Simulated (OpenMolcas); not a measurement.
**Re²⁺ among point charges: CASSCF and CASPT2 levels and susceptibility**

Aim: the splitting of the states of Re²⁺ in the field of 6 point charges, its lowest levels with spin-orbit coupling and its magnetic susceptibility.

Program: OpenMolcas 26.06. Level of theory: state-averaged CASSCF and CASPT2, spin-orbit coupling by RASSI with atomic mean-field integrals. These are calculated values, not measurements, unless marked.

## 1. The atom as given

* Species: Re²⁺ (rhenium, Z = 75, 73 electrons)
* Basis: ANO-RCC-VDZP [7s6p4d2f1g], 68 functions
* Scalar Hamiltonian: DKH2, point nucleus
* Inactive shells: 1s 2s 2p 3s 3p 3d 4s 4p 4d 4f 5s 5p
* Active space: 5 electrons in 5 orbitals (5d)
* Some configurations of this space: 5d⁵
* Orbitals: optimised for each spin and parity, averaged over all roots

Outer shells as boxes (Hund's rule):

5d5
```
5d [↑ ][↑ ][↑ ][↑ ][↑ ]
```

The ion sits among 6 point charges of -1.5 e arranged as a tetragonal octahedron (D4h), 2.15 Å from the ion, with the axial distance 2.515 Å.

The work runs as a chain of OpenMolcas steps in one folder; each step below is one input file. Labels, J, g values, rates, χT and fits are worked out afterwards by a script from the matrices that RASSI stores. The input lists half of the charges; inversion (Group=XYZ) makes the rest.

## 2. One- and two-electron integrals

a.inp

```
&GATEWAY
Coord
1

Re 0.0 0.0 0.0
Basis=ANO-RCC-VDZP
Group=XYZ
NoMove
AngMom=0.0 0.0 0.0
AMFI
XField
3 Angstrom 0
2.150000 0.000000 0.000000 -1.500000
0.000000 2.150000 0.000000 -1.500000
0.000000 0.000000 2.515500 -1.500000
&SEWARD
```

Started as:

```bash
$ OMP_NUM_THREADS=1 MOLCAS_MEM=1689 MOLCAS_PROJECT=a pymolcas a.inp > a.log
```

What it wrote:

```text
Basis set label: RE.ANO-RCC...7S6P4D2F1G.

      Electronic valence basis set:
      ------------------
      Associated Effective Charge  75.000000 au
      Associated Actual Charge     75.000000 au
      Nuclear Model: Point charge

      Shell  nPrim  nBasis  Cartesian Spherical Contaminant
         s      24       7        X
         p      21       6        X
         d      15       4                 X
         f      11       2                 X
         g       4       1                 X
                  Relativistic Douglas-Kroll-Hess integrals:
                    - DKH order of Hamiltonian: 2
                    - DKH order of Properties : 0
                  Atomic mean-field integrals
```

## 3. CASSCF: sextets of even parity, 1 root

a.inp

```
&RASSCF
FileOrb=start.orb
Symmetry=1
Spin=6
nActEl=5 0 0
Inactive=15 19
Ras2=5 0
CIRoot=1 1 1
SDav=1
CIMx=300
Iter=120 100
PrWF=0.3
OrbListing=Nothing
MaxOrb=0
>>> COPY $Project.JobIph JOB001
```

start.orb holds the contracted functions of the basis, ordered by shell, or the orbitals of the step before.

What it wrote, shortened:

```text
[...]
      Number of active orbitals                  5
[...]
      Spin quantum number                      2.5
[...]
      Active orbitals                            5   0
[...]
      Number of CSFs                             1
      Number of root(s) required                 1
[...]
      Convergence after 13 iterations
[...]
      Natural orbitals and occupation numbers for root  1
      sym 1:   1.000000   1.000000   1.000000   1.000000   1.000000
::    RASSCF root number  1 Total energy: -16680.03236434
```

## 4. CASSCF: quartets of even parity, 24 roots

a.inp

```
&RASSCF
FileOrb=start.orb
Symmetry=1
Spin=4
nActEl=5 0 0
Inactive=15 19
Ras2=5 0
CIRoot=24 24 1
SDav=24
CIMx=300
Iter=120 100
PrWF=0.3
OrbListing=Nothing
MaxOrb=0
>>> COPY $Project.JobIph JOB002
```

Started as:

```bash
$ OMP_NUM_THREADS=1 MOLCAS_MEM=1689 MOLCAS_PROJECT=a pymolcas a.inp > a.log
```

What it wrote, shortened:

```text
[...]
      Number of active orbitals                  5
[...]
      Spin quantum number                      1.5
[...]
      Active orbitals                            5   0
[...]
      Number of CSFs                            24
      Number of root(s) required                24
[...]
      Convergence after 13 iterations
[...]
      Natural orbitals and occupation numbers for root  1
      sym 1:   1.962032   1.000000   1.000000   1.000000   0.037968
      Natural orbitals and occupation numbers for root  2
      sym 1:   1.018922   1.919085   1.006942   0.981207   0.073844
      Natural orbitals and occupation numbers for root  3
      sym 1:   1.006942   0.981207   1.018922   1.919085   0.073844
::    RASSCF root number  1 Total energy: -16679.98001559
::    RASSCF root number  2 Total energy: -16679.97220902
::    RASSCF root number  3 Total energy: -16679.97220902
[...]
::    RASSCF root number 21 Total energy: -16679.85698933
::    RASSCF root number 22 Total energy: -16679.83525249
::    RASSCF root number 23 Total energy: -16679.82447253
::    RASSCF root number 24 Total energy: -16679.82447253
```

## 5. CASSCF: doublets of even parity, 75 roots

a.inp

```
&RASSCF
FileOrb=start.orb
Symmetry=1
Spin=2
nActEl=5 0 0
Inactive=15 19
Ras2=5 0
CIRoot=75 75 1
SDav=75
CIMx=300
Iter=120 100
PrWF=0.3
OrbListing=Nothing
MaxOrb=0
>>> COPY $Project.JobIph JOB003
```

What it wrote, shortened:

```text
[...]
      Number of active orbitals                  5
[...]
      Spin quantum number                      0.5
[...]
      Active orbitals                            5   0
[...]
      Number of CSFs                            75
      Number of root(s) required                75
[...]
      Convergence after 11 iterations
[...]
      Natural orbitals and occupation numbers for root  1
      sym 1:   1.911672   1.911672   1.040523   0.079607   0.056525
      Natural orbitals and occupation numbers for root  2
      sym 1:   1.831392   1.856824   0.212616   1.062922   0.036245
      Natural orbitals and occupation numbers for root  3
      sym 1:   1.831392   1.856824   0.036245   1.062922   0.212616
::    RASSCF root number  1 Total energy: -16679.95608396
::    RASSCF root number  2 Total energy: -16679.94147698
::    RASSCF root number  3 Total energy: -16679.94147698
[...]
::    RASSCF root number 27 Total energy: -16679.87353215
::    RASSCF root number 28 Total energy: -16679.87196500
::    RASSCF root number 29 Total energy: -16679.86101902
::    RASSCF root number 30 Total energy: -16679.85937087
```

## 6. RASSI: spin-orbit coupling between the states

a.inp

```
&RASSI
NrOfJobIphs=3 1 24 75
1
1 2 3 4 5 6 7 8 9 10 11 12 13 14 15 16 17 18 19 20 21 22 23 24
1 2 3 4 5 6 7 8 9 10 11 12 13 14 15 16 17 18 19 20 21 22 23 24 25 26 27
28 29 30 31 32 33 34 35 36 37 38 39 40 41 42 43 44 45 46 47 48 49 50 51
52 53 54 55 56 57 58 59 60 61 62 63 64 65 66 67 68 69 70 71 72 73 74 75
IphNames
JOB001
JOB002
JOB003
EJob
SpinOrbit
DIPRint=1.0
SOCoupling=1000.0
Subsets=2
Property=9
'ANGMOM' 1 'ANGMOM' 2 'ANGMOM' 3 'MLTPL  1' 1 'MLTPL  1' 2 'MLTPL  1' 3
'AMFI' 1 'AMFI' 2 'AMFI' 3
SOProperty=3
'ANGMOM' 1 'ANGMOM' 2 'ANGMOM' 3
```

What it wrote:

```text
SPIN-FREE ENERGIES:
  (Shifted by EMIN (a.u.) =     -16680.0323643394)

 SF State       Relative EMIN(au)   Rel lowest level(eV)    D:o, cm**(-1)      L_eff

     1             0.0000000000        0.0000000000              0.0000         0.0
     2             0.0523487502        1.4244820622          11489.2227         3.1
     3             0.0601553212        1.6369096791          13202.5669         3.2
     4             0.0601553212        1.6369096791          13202.5669         3.2
    26             0.0762803766        2.0756947900          16741.6075         4.2
     6             0.0883202028        2.4033151510          19384.0439         3.2
     5             0.0883202028        2.4033151510          19384.0439         3.2
    27             0.0908873628        2.4731711330          19947.4704         4.8
    28             0.0908873628        2.4731711330          19947.4704         4.8
     7             0.0910745880        2.4782657911          19988.5616         3.7
     8             0.0917729574        2.4972693899          20141.8360         3.9
     9             0.0983644955        2.6766342788          21588.5114         3.0
    10             0.0999248771        2.7190944253          21930.9756         3.9
    11             0.1010465031        2.7496154235          22177.1440         2.9
    12             0.1010465031        2.7496154235          22177.1440         2.9
    29             0.1088831386        2.9628611410          23897.0867         5.0
    30             0.1093753312        2.9762543834          24005.1105         5.3
    31             0.1099906575        2.9929982652          24140.1590         5.1
    32             0.1106253010        3.0102677933          24279.4472         4.0
    33             0.1106253016        3.0102678117          24279.4473         4.0
    13             0.1134677699        3.0876153136          24903.2970         3.2
    34             0.1142724498        3.1095117696          25079.9038         4.7
    35             0.1142724498        3.1095117696          25079.9038         4.7
    36             0.1213607978        3.3023955434          26635.6164         4.8
    37             0.1221348050        3.3234573542          26805.4913         4.1
    14             0.1232688861        3.3543172712          27054.3933         2.4
    38             0.1338840882        3.6431716362          29384.1609         5.2
    39             0.1338840890        3.6431716580          29384.1611         5.2
    40             0.1364198046        3.7121719946          29940.6863         4.3
    15             0.1378477726        3.7510289821          30254.0891         2.0
    17             0.1414959576        3.8503011552          31054.7731         2.3
    16             0.1414959576        3.8503011552          31054.7731         2.3
    41             0.1415043104        3.8505284458          31056.6064         5.1
    42             0.1433442544        3.9005958721          31460.4274         4.8
    43             0.1435865968        3.9071903440          31513.6154         5.0
    18             0.1441908981        3.9236342217          31646.2442         2.4
    44             0.1457921998        3.9672078595          31997.6893         4.2
    45             0.1457922008        3.9672078889          31997.6895         4.2
    46             0.1517895310        4.1304035567          33313.9514         4.6
    47             0.1541740268        4.1952889926          33837.2877         4.2
Eigenvalues of complex Hamiltonian:
   -----------------------------------
  (Shifted by EMIN (a.u.) =     -16680.0323643394)

 SO State       Relative EMIN(au)   Rel lowest level(eV)    D:o, cm**(-1)     J-value

     1            -0.0105835696        0.0000000000              0.0000         2.5
     2            -0.0105835696        0.0000000000              0.0000         2.5
     3            -0.0099628546        0.0168905151            136.2312         2.1
     4            -0.0099628546        0.0168905151            136.2312         2.1
     5            -0.0080928533        0.0677758453            546.6491         1.2
     6            -0.0080928533        0.0677758453            546.6491         1.2
     7             0.0366366478        1.2849275757          10363.6398         2.6
     8             0.0366366478        1.2849275757          10363.6398         2.6
     9             0.0422501795        1.4376795541          11595.6676         2.7
    10             0.0422501795        1.4376795541          11595.6676         2.7
    11             0.0470031424        1.5670142624          12638.8224         2.1
    12             0.0470031424        1.5670142624          12638.8224         2.1
    13             0.0500972345        1.6512087982          13317.8971         2.7
    14             0.0500972345        1.6512087982          13317.8971         2.7
    15             0.0558290778        1.8071802010          14575.8913         2.0
    16             0.0558290778        1.8071802010          14575.8913         2.0
    17             0.0565955117        1.8280359291          14744.1041         2.9
    18             0.0565955117        1.8280359291          14744.1041         2.9
    19             0.0652084451        2.0624057858          16634.4245         3.2
    20             0.0652084451        2.0624057858          16634.4245         3.2
    21             0.0717024973        2.2391179509          18059.7042         3.5
    22             0.0717024973        2.2391179509          18059.7042         3.5
    23             0.0727913865        2.2687481335          18298.6878         2.9
    24             0.0727913865        2.2687481335          18298.6878         2.9
    25             0.0730504062        2.2757964202          18355.5360         3.1
    26             0.0730504062        2.2757964202          18355.5360         3.1
    27             0.0785785374        2.4262245338          19568.8206         3.2
    28             0.0785785374        2.4262245338          19568.8206         3.2
    29             0.0808273844        2.4874187768          20062.3854         3.9
    30             0.0808273844        2.4874187768          20062.3854         3.9
    31             0.0830273478        2.5472828305          20545.2216         2.6
    32             0.0830273478        2.5472828305          20545.2216         2.6
    33             0.0831608228        2.5509148710          20574.5160         3.7
    34             0.0831608228        2.5509148710          20574.5160         3.7
    35             0.0854903146        2.6143035716          21085.7803         2.9
    36             0.0854903146        2.6143035716          21085.7803         2.9
    37             0.0876032105        2.6717983980          21549.5074         3.4
    38             0.0876032105        2.6717983980          21549.5074         3.4
    39             0.0890683349        2.7116664638          21871.0650         3.7
    40             0.0890683349        2.7116664638          21871.0650         3.7
    41             0.0896900975        2.7285854868          22007.5261         2.7
Weights of the five most important spin-orbit-free states for each spin-orbit state.

 SO State  Total energy (au)           Spin-free states, spin, and weights
 -------------------------------------------------------------------------------------------------------
    1        -0.010584       1 2.5  0.8620    2 1.5  0.0692   18 1.5  0.0158    3 1.5  0.0134    4 1.5  0.0134
    2        -0.010584       1 2.5  0.8620    2 1.5  0.0692   18 1.5  0.0158    3 1.5  0.0134    4 1.5  0.0134
    3        -0.009963       1 2.5  0.8701    2 1.5  0.0522    4 1.5  0.0127    3 1.5  0.0127   18 1.5  0.0095
    4        -0.009963       1 2.5  0.8701    2 1.5  0.0522    4 1.5  0.0127    3 1.5  0.0127   18 1.5  0.0095
    5        -0.008093       1 2.5  0.9183    4 1.5  0.0148    3 1.5  0.0148   16 1.5  0.0118   17 1.5  0.0118
    6        -0.008093       1 2.5  0.9183    4 1.5  0.0148    3 1.5  0.0148   16 1.5  0.0118   17 1.5  0.0118
    7         0.036637       2 1.5  0.2492   26 0.5  0.1814    4 1.5  0.1063    3 1.5  0.1063    1 2.5  0.0785
    8         0.036637       2 1.5  0.2492   26 0.5  0.1814    4 1.5  0.1063    3 1.5  0.1063    1 2.5  0.0785
    9         0.042250       2 1.5  0.3067    3 1.5  0.2175    4 1.5  0.2175    1 2.5  0.0871   40 0.5  0.0295
   10         0.042250       2 1.5  0.3067    3 1.5  0.2175    4 1.5  0.2175    1 2.5  0.0871   40 0.5  0.0295
   11         0.047003       2 1.5  0.4879    4 1.5  0.1367    3 1.5  0.1367   26 0.5  0.1121    1 2.5  0.0200
   12         0.047003       2 1.5  0.4879    4 1.5  0.1367    3 1.5  0.1367   26 0.5  0.1121    1 2.5  0.0200
```

Time for these steps: 29 s (1 thread of Arm Neoverse V1, shared host).

Spin-free states, with their symmetry labels:

| state | degeneracy | E (cm-1) | free-ion L (%) |
| --- | --- | --- | --- |
| 6A1 | 1 | 0 | S (100) |
| 4A2 | 1 | 11489 | G (60) |
| 4E | 2 | 13203 | G (49) |
| 2B2 | 1 | 16742 | I (25) |
| 4E | 2 | 19384 | G (65) |
| 2E | 2 | 19947 | I (43) |
| 4B1 | 1 | 19989 | G (82) |
| 4A1 | 1 | 20142 | G (95) |
| 4A1 | 1 | 21589 | D (53) |
| 4B2 | 1 | 21931 | G (99) |
| 4E | 2 | 22177 | D (47) |
| 2B1 | 1 | 23897 | I (57) |
| 2A2 | 1 | 24005 | I (64) |
| 2B2 | 1 | 24140 | I (58) |
| 2E | 2 | 24279 | F (41) |
| 4A1 | 1 | 24903 | G (58) |
| 2E | 2 | 25080 | I (41) |
| 2A1 | 1 | 26636 | I (46) |
| 2B1 | 1 | 26805 | D (33) |
| 4B1 | 1 | 27054 | D (72) |
| 2E | 2 | 29384 | I (61) |
| 2A1 | 1 | 29941 | I (32) |
| 4B2 | 1 | 30254 | D (92) |
| 4E | 2 | 31055 | P (56) |

With spin-orbit coupling:

| E (cm-1) | Degeneracy | Label | 2S+1 | g |
| --- | --- | --- | --- | --- |
| 0.0 | 2 | E1/2 | 6 | 1.95 5.83 5.83 |
| 136.2 | 2 | E3/2 | 6 | 1.00 1.00 5.63 |
| 546.6 | 2 | E3/2 | 6 | 1.02 1.02 9.58 |
| 10364 | 2 | E3/2 | 4 | 1.76 2.70 2.70 |
| 11596 | 2 | E1/2 | 4 | 3.49 3.75 3.75 |
| 12639 | 2 | E3/2 | 4 | 0.16 0.16 2.69 |
| 13318 | 2 | E1/2 | 4 | 0.84 2.00 2.00 |
| 14576 | 2 | E1/2 | 4 | 0.68 1.60 1.60 |
| 14744 | 2 | E3/2 | 4 | 0.99 0.99 1.72 |
| 16634 | 2 | E3/2 | 4 | 1.17 1.17 2.29 |
| 18060 | 2 | E1/2 | 4 | 0.16 1.86 1.86 |
| 18299 | 2 | E3/2 | 4 | 1.01 1.01 3.64 |
| 18356 | 2 | E1/2 | 4 | 0.14 0.14 2.04 |
| 19569 | 2 | E3/2 | 4 | 1.93 1.93 2.66 |
| 20062 | 2 | E3/2 | 2 | 1.00 3.61 3.61 |
| 20545 | 2 | E3/2 | 4 | 0.54 0.54 4.85 |
| 20575 | 2 | E1/2 | 4 | 0.33 0.33 0.48 |
| 21086 | 2 | E1/2 | 4 | 2.91 2.91 3.15 |
| 21550 | 2 | E1/2 | 4 | 1.34 1.34 1.46 |
| 21871 | 2 | E3/2 | 4 | 0.99 0.99 1.61 |
| 22008 | 2 | E1/2 | 4 | 2.81 2.81 3.83 |
| 22189 | 2 | E1/2 | 4 | 0.39 0.39 1.37 |
| 22345 | 2 | E3/2 | 4 | 0.58 0.58 2.64 |
| 23051 | 2 | E1/2 | 4 | 0.67 0.67 4.48 |

The table of states holds 24 of 76 computed; the rest, higher up, is left out. Principal g values are given for doublets only; a zero marks a field direction without first-order Zeeman splitting.

Powder χT (cm³ K/mol): 2.28 at 2 K, 2.34 at 5 K, 2.43 at 10 K, 2.62 at 20 K, 3.14 at 50 K, 3.58 at 100 K, 3.75 at 150 K, 3.85 at 200 K, 3.91 at 250 K, 3.96 at 300 K.

(Part 1 of 2 ends here.)
